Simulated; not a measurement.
# La3ScAl8 (R3m): melt, quench and glass, part 4 of 4

Aim: pack the atoms of La3ScAl8 (R3m) at random at 1.08 times the crystal's volume, melt them at 2760 K, quench, and relax to a glass.

DFT PBEsol, scalar-relativistic, plane waves, PAW. The steps go on from the part before.

## Step 15: The glass on a finer mesh

input.yaml reads:

```yaml
crystal:
  lattice:
    - [6.416386422, 0.0, 0.0]
    - [0.0, 6.416386422, 0.0]
    - [0.0, 0.0, 6.416386422]
  atoms:
    - { symbol: Al, position: [0.052833688, 0.1710559071, 1.01904015] }
    - { symbol: Al, position: [0.9023363712, 0.5907439545, 0.588579017] }
    - { symbol: Al, position: [0.4074545919, 0.0655762773, 0.8741236324] }
    - { symbol: Al, position: [0.0631313869, 0.1794947889, 0.6121509013] }
    - { symbol: Al, position: [0.7696256162, 0.926401907, 0.7972527158] }
    - { symbol: Al, position: [0.0676304683, 0.7523813147, -0.0127761744] }
    - { symbol: Al, position: [0.1312246253, 0.4366830877, 0.2942735933] }
    - { symbol: Al, position: [0.6558141218, 0.2275002772, 0.5346907428] }
    - { symbol: La, position: [0.3567338644, 0.9063325165, 0.3482485973] }
    - { symbol: La, position: [0.3699764703, 0.5342133426, 0.7234100729] }
    - { symbol: La, position: [0.6663018262, 0.4522745455, 0.0914172672] }
    - { symbol: Sc, position: [0.8511206397, -0.0726488247, 0.3157858174] }
basis:
  ecutwfc: 420
kpoints:
  mp_grid: { grid: [2, 2, 2] }
hamiltonian:
  xc: pbesol
scf:
  occupations: { method: gaussian, width: 0.05 }
  n_extra_bands: 84
output:
  forces: true
  stress: true
  eigenvalues: true
  populations: true
  dos: { projected: true, de: 0.05 }
  bader: true
  write_density: true
  write_potential: true
  elf: true
  volumetric_format: npy
```

Started as:

```console
dft run input.yaml --threads 8 --pin off --max-ram 14336MiB --backend cpu --events-out ev --progress --plain --runs-dir out
```

The log of the run:

```text
Warning: RAYON_NUM_THREADS=8 ignored (pool sized by the plan → 8); use --threads N
La: projections on atomic orbitals take those of the free atom [Kr 4d10] 4f0 5s2 5p6 5d1 6s2, of charge +0.00 (hamiltonian.pseudopotentials.projection_atoms); the dataset's partial waves leave at most 1.9e-5 of an orbital's norm unspanned inside its sphere
scf.n_extra_bands = 84 over 34 filled bands (N_el = 68.0): the run solves 118 bands
Engine: dft, x86_64-unknown-linux-gnu
Pseudopotentials: kind: paw
Pseudopotential: Al, paw, valence charge 3, recommended cutoff 420 eV (normal), Al.paw
Pseudopotential: La, paw, valence charge 11, recommended cutoff 420 eV (normal), La.paw
Pseudopotential: Sc, paw, valence charge 11, recommended cutoff 420 eV (normal), Sc.paw
Functional definition: PBEsol
  exchange = pbesol_x
  correlation = pbesol_c
Crystal: 12 atoms, lattice volume = 264.163 Å³
Basis set: ecut = 420 eV, 5137 PW (Γ), exchange–correlation on 90×90×90 points (8 copies of the dense FFT grid, shifted against one another)
Bands: 118, of which v1, the nominal top of the filled ones, is band 34 counted from 1 (33 counted from 0)
Symmetry: 1 space group operations
Space group: P1 (ITA 1), of the structure as read, at distance tolerance 6.4e-5 Å
k-points: 8
Non-local potential: Al, projectors of the file, l = 0: 2, l = 1: 2, l = 2: 1
Non-local potential: La, projectors of the file, l = 0: 3, l = 1: 2, l = 2: 2, l = 3: 3
Non-local potential: Sc, projectors of the file, l = 0: 3, l = 1: 2, l = 2: 3, l = 3: 1
PAW form: soft (Blöchl's): semilocal exchange-correlation on the pseudo side does not see the compensation charge
PAW frozen core: Al, regenerated for the run's functional, and the local potential with it (the file was generated under x = pbe(κ = 0.804, μ = 0.2195149727645171), c = pbe(β = 0.06672455060314922))
PAW frozen core: La, regenerated for the run's functional, and the local potential with it (the file was generated under x = pbe(κ = 0.804, μ = 0.2195149727645171), c = pbe(β = 0.06672455060314922))
PAW frozen core: Sc, regenerated for the run's functional, and the local potential with it (the file was generated under x = pbe(κ = 0.804, μ = 0.2195149727645171), c = pbe(β = 0.06672455060314922))
PAW one-centre angular grid: Al, 110 points (default); XC on 64 Gauss nodes
PAW one-centre angular grid: La, 590 points (default); XC on 64 Gauss nodes
PAW one-centre angular grid: Sc, 590 points (default); XC on 64 Gauss nodes
Initial density: superposition of atomic densities (neutral atoms: chi_scale 0, normalization atom), corrected by the library's trained network
Initial wavefunctions: pseudopotential atomic-orbital guess
Functional: x = pbesol(κ = 0.804, μ = 0.12345679012345678), c = pbesol(β = 0.046)
SCF iter   1: F=—  HF=-24792.550090 eV  |F-HF|=—  |Δ(HF+E_count)|=         —  Δρ=4.81e-3  dr2=1.25e-1  ethr=1.77e-3  ⟨swp⟩=5.0  Hψ=4006  notcnv=0  defer=321
preconditioner: auto → Kerker (q_TF=auto, 2.176 Å⁻¹)  [metal: Δε(μ)=0.041 eV  Ē_g=9.382 eV  σ=0.050 eV  W_gap=0.39  n_scr=32 (ndim 8)  ℏωp=13.7 eV  f_vac=0.000  D(μ)=11.10/eV (n_scr^D=80)]
SCF iter   2: F=—  HF=-24792.535136 eV  |F-HF|=—  |Δ(HF+E_count)|=   1.50e-2  Δρ=2.73e-3  dr2=3.88e-2  ethr=1.84e-4  ⟨swp⟩=1.0  Hψ=1088  notcnv=0  defer=503
SCF iter   3: F=—  HF=-24792.528427 eV  |F-HF|=—  |Δ(HF+E_count)|=   6.71e-3  Δρ=4.03e-4  dr2=6.95e-4  ethr=5.71e-5  ⟨swp⟩=2.1  Hψ=487  notcnv=0  defer=503
SCF iter   4: F=—  HF=-24792.528267 eV  |F-HF|=—  |Δ(HF+E_count)|=   1.60e-4  Δρ=9.51e-5  dr2=4.14e-5  ethr=1.02e-6  ⟨swp⟩=2.0  Hψ=563  notcnv=0  defer=503
SCF iter   5: F=—  HF=-24792.528235 eV  |F-HF|=—  |Δ(HF+E_count)|=   3.20e-5  Δρ=2.04e-5  dr2=1.59e-6  ethr=6.09e-8  ⟨swp⟩=1.4  Hψ=823  notcnv=0  defer=533
SCF iter   6: F=—  HF=-24792.528235 eV  |F-HF|=—  |Δ(HF+E_count)|=   1.99e-7  Δρ=4.68e-6  dr2=1.08e-7  ethr=1.47e-10  ⟨swp⟩=17.9  Hψ=7544  notcnv=0
SCF iter   7: F=-24792.528235 eV  HF=-24792.528235 eV  |F-HF|=2.85e-9  |Δ(HF+E_count)|=   1.45e-8  Δρ=1.20e-6  dr2=5.56e-9  ethr=1.47e-10  ⟨swp⟩=7.0  Hψ=2402  notcnv=0
SCF 1 converged in 7 iterations: F = -24792.528235 eV  dr2 = 5.56e-9
SCF converged after 7 iterations
Free energy (F): -24792.528235 eV
Harris-Foulkes:  -24792.528235 eV  (|F-HF|=2.85e-9)
Internal energy: -24792.513940 eV  (E = F + TS)
E sigma→0 (E₀):  -24792.521087 eV
Entropy (-TS):   -0.014295 eV (-1.191 meV/atom)
Fermi energy:    9.066821 eV
--- Per-component energies (eV) ---
  E_band       = -243.085171
  E_kinetic    = 1027.608511
  E_local      = -2292.216854  (includes V_loc(G=0)·N_el)
  E_nonlocal   = 462.531305
  E_hartree    = 852.613671
  E_xc         = -834.834465
  E_vxc        = -805.111387  (∫ρ·V_xc dr)
  E_paw        = -20557.637662  (= ΣΔE_a)
  E_vpaw       = -341.124108  (= ΣTr[D̂ρ^β])
  E_aug_tail   = -0.000011  (compensation charges beyond the density's cutoff)
  E_ewald      = -3451.369102
  E_core_change = 0.790666  (= ΣΔE_core)
  E_smearing   = -0.014295  (= −TS)
  E_closure    = 0.000000  (closes the sum)
  Σ components = -24792.528235   (vs F -24792.528235, Δ=0.00e0)
--- Forces (eV/Å), atoms counted from 1 ---
  atom   1  Al     0.11309072     0.00404957    -0.29425730
  atom   2  Al    -0.69166420    -0.47896739     0.61832609
  atom   3  Al    -0.27638907    -0.23504779    -0.48242066
  atom   4  Al     0.06456287    -0.12128544     0.29178818
  atom   5  Al    -0.32235382    -0.05898562    -0.12317837
  atom   6  Al     0.45916012    -0.19053446     0.00666492
  atom   7  Al     0.81459686     0.53940423    -0.08941827
  atom   8  Al    -0.06862629     0.69211040     0.55073315
  atom   9  La    -0.36322421     0.11158518    -0.01766060
  atom  10  La     0.04017709    -0.01591362    -0.53861171
  atom  11  La     0.19477316    -0.20323312     0.43535085
  atom  12  Sc     0.03589414    -0.04318970    -0.35732876
  max |Σ_I F_I| component: 1.25e-5 eV/Å
--- Stress (GPa, compression-positive) ---
        4.639485      -4.760599       0.126113
       -4.760599       2.368448       1.261240
        0.126113       1.261240       0.971626
  P = ⅓ Tr σ = 2.6599 GPa (26.599 kbar)
--- Band table (eV; the first three rows and the last of 8) ---
  k-point 0: bands = ["-39.8155", "-23.5849", "-23.2769", "-23.1709", "-18.6534", "-18.6080", "-18.5614", "-8.1691", "-7.4740", "-7.3336", "-7.2275", "-7.1222", "-7.0635", "-6.9616", "-6.8322", "-6.4275", "0.2412", "2.7285", "3.1622", "3.6453", "4.4109", "4.9931", "5.6701", "5.8516", "6.2996", "6.6814", "6.7329", "7.4125", "7.5361", "7.7446", "7.9363", "7.9937", "8.1955", "8.4649", "9.7949", "10.0650", "10.2960", "10.3578", "10.4561", "10.4741", "10.6131", "10.8550", "10.8788", "10.9206", "11.0020", "11.0664", "11.1316", "11.1755", "11.2042", "11.2615", "11.2815", "11.3557", "11.3611", "11.4084", "11.4223", "11.4501", "11.4732", "11.4989", "11.5973", "11.6166", "11.6795", "11.8282", "11.9597", "12.0164", "12.1179", "12.3139", "12.6047", "12.6925", "12.8713", "13.0322", "13.2282", "13.3183", "13.5747", "13.6366", "13.9297", "14.2452", "14.5840", "14.7976", "15.0099", "15.1219", "15.3222", "15.4883", "15.7472", "15.8336", "16.0707", "16.2767", "16.5263", "16.7140", "16.9708", "17.3895", "17.5177", "17.9272", "18.2204", "18.3275", "18.5348", "18.6495", "18.9414", "19.3189", "19.4781", "19.7106", "19.9464", "20.0986", "20.3663", "20.5377", "20.8707", "21.0518", "21.1434", "21.6190", "21.7451", "21.8766", "22.0956", "22.2311", "22.8401", "22.9575", "23.3747", "23.5782", "23.8414", "24.0569"]
  k-point 1: bands = ["-39.8155", "-23.5797", "-23.2863", "-23.1669", "-18.6534", "-18.6080", "-18.5615", "-8.1561", "-7.4405", "-7.3982", "-7.2671", "-7.0862", "-7.0222", "-7.0032", "-6.8056", "-6.4521", "0.7414", "1.7531", "3.6071", "3.9677", "4.4194", "5.0376", "5.2309", "5.5092", "5.8983", "6.6290", "7.1246", "7.4436", "7.7699", "8.0928", "8.1607", "8.3714", "8.6433", "9.0476", "9.4137", "9.7426", "9.8877", "10.1222", "10.1701", "10.3267", "10.5756", "10.6813", "10.7415", "10.8568", "10.9549", "11.0312", "11.0543", "11.1004", "11.1297", "11.1610", "11.2636", "11.3072", "11.3154", "11.3640", "11.3836", "11.4741", "11.5010", "11.5459", "11.5701", "11.6058", "11.6947", "11.7851", "11.8796", "11.9961", "12.1646", "12.2849", "12.4031", "12.6826", "12.8788", "12.9651", "13.3918", "13.5568", "13.6837", "13.7567", "13.9778", "14.1855", "14.4760", "14.5396", "14.9990", "15.4206", "15.5159", "15.5945", "15.8090", "15.9370", "16.2149", "16.3589", "16.5508", "16.6903", "16.9244", "17.0571", "17.4664", "17.7022", "17.9152", "18.4125", "18.6129", "18.8585", "19.0289", "19.3648", "19.5697", "19.9359", "20.0277", "20.3128", "20.6256", "21.0444", "21.1991", "21.3981", "21.6494", "21.7326", "22.1074", "22.1664", "22.5512", "22.6638", "22.9657", "23.1982", "23.4402", "23.6123", "23.8173", "24.1439"]
  k-point 2: bands = ["-39.8155", "-23.5839", "-23.2775", "-23.1714", "-18.6535", "-18.6078", "-18.5613", "-8.1717", "-7.4276", "-7.3350", "-7.2860", "-7.1464", "-7.0804", "-6.9232", "-6.8286", "-6.4316", "0.8048", "1.6428", "3.3686", "4.0761", "4.2972", "4.9813", "5.2714", "5.3286", "6.6368", "6.9378", "7.2772", "7.5941", "7.9468", "8.1620", "8.3082", "8.4752", "8.6339", "8.9112", "8.9895", "9.3941", "9.6813", "9.7939", "10.0803", "10.4317", "10.5074", "10.6045", "10.7012", "10.8120", "10.9142", "10.9916", "11.1007", "11.1676", "11.1727", "11.2168", "11.2572", "11.2828", "11.3263", "11.3876", "11.4365", "11.4522", "11.4729", "11.5330", "11.5718", "11.6276", "11.6693", "11.7604", "11.9144", "12.0050", "12.1326", "12.1761", "12.3430", "12.5529", "12.7801", "12.9963", "13.0743", "13.4010", "13.6302", "13.8068", "13.9315", "14.2306", "14.4114", "14.6385", "14.8625", "15.0761", "15.2687", "15.6486", "15.7017", "15.8506", "16.2530", "16.3388", "16.7258", "17.0857", "17.6144", "17.6479", "17.7445", "17.9750", "18.3633", "18.5037", "18.7391", "18.8351", "19.1762", "19.5755", "19.6304", "19.8033", "20.3186", "20.6279", "20.7987", "20.8265", "21.0237", "21.2384", "21.6528", "21.8160", "21.8759", "22.2719", "22.4378", "22.5615", "22.9138", "22.9419", "23.4227", "23.5795", "23.6214", "23.9401"]
  k-point 7: bands = ["-39.8155", "-23.5794", "-23.2851", "-23.1718", "-18.6439", "-18.6076", "-18.5606", "-8.1691", "-7.5038", "-7.4488", "-7.2383", "-7.0992", "-7.0023", "-6.9665", "-6.8313", "-6.4282", "1.3001", "2.0812", "2.5522", "3.2204", "3.9374", "4.6935", "5.8522", "6.3387", "7.3325", "7.4359", "7.7060", "7.8749", "8.0154", "8.1044", "8.3089", "8.4731", "8.6302", "8.7779", "9.0129", "9.3625", "9.5218", "9.7963", "9.8612", "9.9485", "10.2266", "10.3240", "10.6402", "10.7000", "10.7553", "10.9007", "10.9649", "11.0113", "11.0498", "11.1358", "11.2494", "11.2850", "11.3395", "11.3424", "11.3908", "11.4441", "11.5199", "11.5675", "11.5906", "11.6366", "11.6938", "11.7252", "11.7889", "11.8305", "11.9307", "12.0396", "12.2293", "12.4062", "12.5172", "12.7509", "12.8919", "13.0642", "13.3158", "13.5411", "13.6112", "14.0137", "14.4316", "14.6386", "14.8540", "14.9784", "15.2821", "15.6605", "16.0349", "16.3234", "16.7332", "16.7713", "17.0250", "17.2868", "17.4112", "17.5756", "17.8609", "18.0630", "18.2136", "18.7784", "19.0619", "19.1099", "19.6979", "19.8293", "19.8770", "20.2359", "20.5767", "20.8043", "21.0414", "21.1725", "21.3964", "21.5625", "21.9968", "22.0417", "22.1507", "22.4566", "22.7322", "22.9051", "23.1983", "23.4404", "23.6094", "23.7963", "24.0264", "24.1887"]
--- Löwdin populations: 12 sites ---
  site symbol       q [e]
     0     Al      3.0886
     1     Al      3.0807
     2     Al      3.0308
     3     Al      2.9850
     4     Al      3.0701
     5     Al      3.0235
     6     Al      3.0188
     7     Al      3.0310
     8     La     11.0280
     9     La     11.0899
    10     La     10.8464
    11     Sc     10.3785
  spilling = 0.004833 (of n_electrons = 68.000000)
--- Bader charges: 12 sites ---
  site symbol  charge [e]  shift [e]
     0     Al     -0.4254     0.0077
     1     Al     -0.4928     0.0027
     2     Al     -0.5715     0.0163
     3     Al     -0.3120     0.0017
     4     Al     -0.1542     0.0005
     5     Al     -0.5114     0.0028
     6     Al     -0.1906     0.0102
     7     Al     -0.5331     0.0016
     8     La      0.6884     0.0000
     9     La      0.6317     0.0021
    10     La      0.8865     0.0000
    11     Sc      0.9843     0.0001
  estimated error of the sums over rays = 1.1e-3 e
```

Wall time 21 s (8 threads of Intel Xeon Platinum 8375C at 2.90GHz (Ice Lake), shared host); peak memory 1.3 GiB.

This gives: volume 22.014 Å³/atom, pressure 2.66 GPa, no gap.

States per cell in windows of 1 eV (zero at the Fermi level), total and by projection:

```tsv
from	to	total	La 4f	Al 3p	La 5d	Al 3s	Sc 3d
-7	-6	2.04	0.00	0.80	0.18	0.85	0.03
-6	-5	2.68	0.01	1.10	0.29	1.03	0.06
-5	-4	3.36	0.02	1.53	0.38	1.10	0.06
-4	-3	4.12	0.03	2.00	0.59	0.97	0.15
-3	-2	3.94	0.04	2.38	0.74	0.31	0.13
-2	-1	7.04	0.12	3.57	2.15	0.39	0.45
-1	0	9.05	0.30	3.50	2.98	0.63	1.04
0	1	8.05	0.91	2.01	2.75	0.63	1.16
1	2	17.63	9.24	2.20	3.00	0.65	1.65
2	3	35.23	27.20	1.82	2.86	0.67	1.72
3	4	12.45	2.83	2.32	3.65	1.18	1.46
4	5	9.15	0.64	2.46	3.06	1.00	0.75
5	6	8.01	0.24	2.84	1.76	1.08	0.43
```

Below -7 eV the file holds 3.3 more states, down to its end at -10 eV.

The projection uses the shells of the potentials' files: it has no valence p orbitals on Sc, so such weight is missing from the shares.

Density in a lattice plane of the grid's cell (edges 6.42 and 6.42 Å, at 0.906 of the third edge), which holds Al and La and Sc.

Ten even steps from ' ' (0.07 e/Å³) to '@' (7.10 e/Å³):
```
                                                
                                                
                                                
                                                
                                                
                                                
                                                
                                                
                                                
                ....                            
            ....::::....                        
          ....::::::::::..          ..--====::  
          ..::::....::::..          ::**@@@@**::
          ....::::::::::..          --##@@@@##::
            ....::::....            ..==****==..
                ....                  ........  
                                                
                                                
                                                
                                                
```
Columns run along the first of these edges and rows up along the second, over one cell in 24 and 20 even steps from the bottom left corner. Atoms in the plane (fractional): Al at (0.77, 0.80), La at (0.36, 0.35), Sc at (0.85, 0.32).

ELF in the same plane.

Ten even steps from '0' (0.01) to '9' (0.82):
```
766677788777888876678988
755567788778899974236898
643345677778999950001587
432234667778899830120266
432223567777888840000355
332223455666677764223555
433322233333456777666654
444321111111124566665544
444321124431112455432223
244322589986211232110001
123236999999631211124421
112248973379952211588874
212259940049963113884587
212248972269952114872377
123336999999732112798885
245422579986311210256642
578642123331112210000012
788864221111223332111235
888876544334455544445667
877777777666676665567888
```
Columns run along the first of these edges and rows up along the second, over one cell in 24 and 20 even steps from the bottom left corner. Atoms in the plane (fractional): Al at (0.77, 0.80), La at (0.36, 0.35), Sc at (0.85, 0.32).

Both are smooth fields of the valence electrons: close to the nuclei they are not physical.

Maxima of ELF outside the ion cores: 0.88 on the Al–Al line, 1.2 Å from Al.

## Step 16: Outcome

What follows sums up all 4 parts.

```
                                quantity                                     value
                          liquid: length                         240 steps of 3 fs
liquid: temperature, first and last step                           2530 and 3070 K
        liquid: temperature, second half          mean 2633 K, from 1315 to 4501 K
   liquid: potential energy, second half  +305 meV/atom from this run's first step
                          quench: length                         240 steps of 3 fs
quench: temperature, first and last step                            2530 and 304 K
        quench: temperature, second half            mean 903 K, from 264 to 1795 K
   quench: potential energy, second half  -276 meV/atom from this run's first step
                      glass over crystal                             +389 meV/atom
            volume of glass over crystal                                     1.054
      gap on the mesh, glass and crystal                none (metal), none (metal)
```

**Reading.** Liquid: Against a set 2760 K the second half averages 2633 K with a spread of 630 K (in equilibrium 12 atoms would scatter by about 651 K, over a far longer run). Over the second half Al atoms stand 1.4 Å (root mean square) from where they began, and the farthest move is 2.6 Å. Quench: The set-point goes from 2760 to 300 K in 720 fs, and the last tenth of the run averages 425 K. Over the second half Sc atoms stand 0.8 Å (root mean square) from where they began, and the farthest move is 1.3 Å. The glass lies 389 meV/atom above the crystal at +5.4 % in volume. It was relaxed at the zone centre and read on a 2×2×2 mesh, where it is no exact minimum (largest force component 0.81 eV/Å), and it is one small sample. The runs last under a picosecond at the zone centre alone, so the structures keep a memory of the random packing. Spin–orbit coupling is left out.
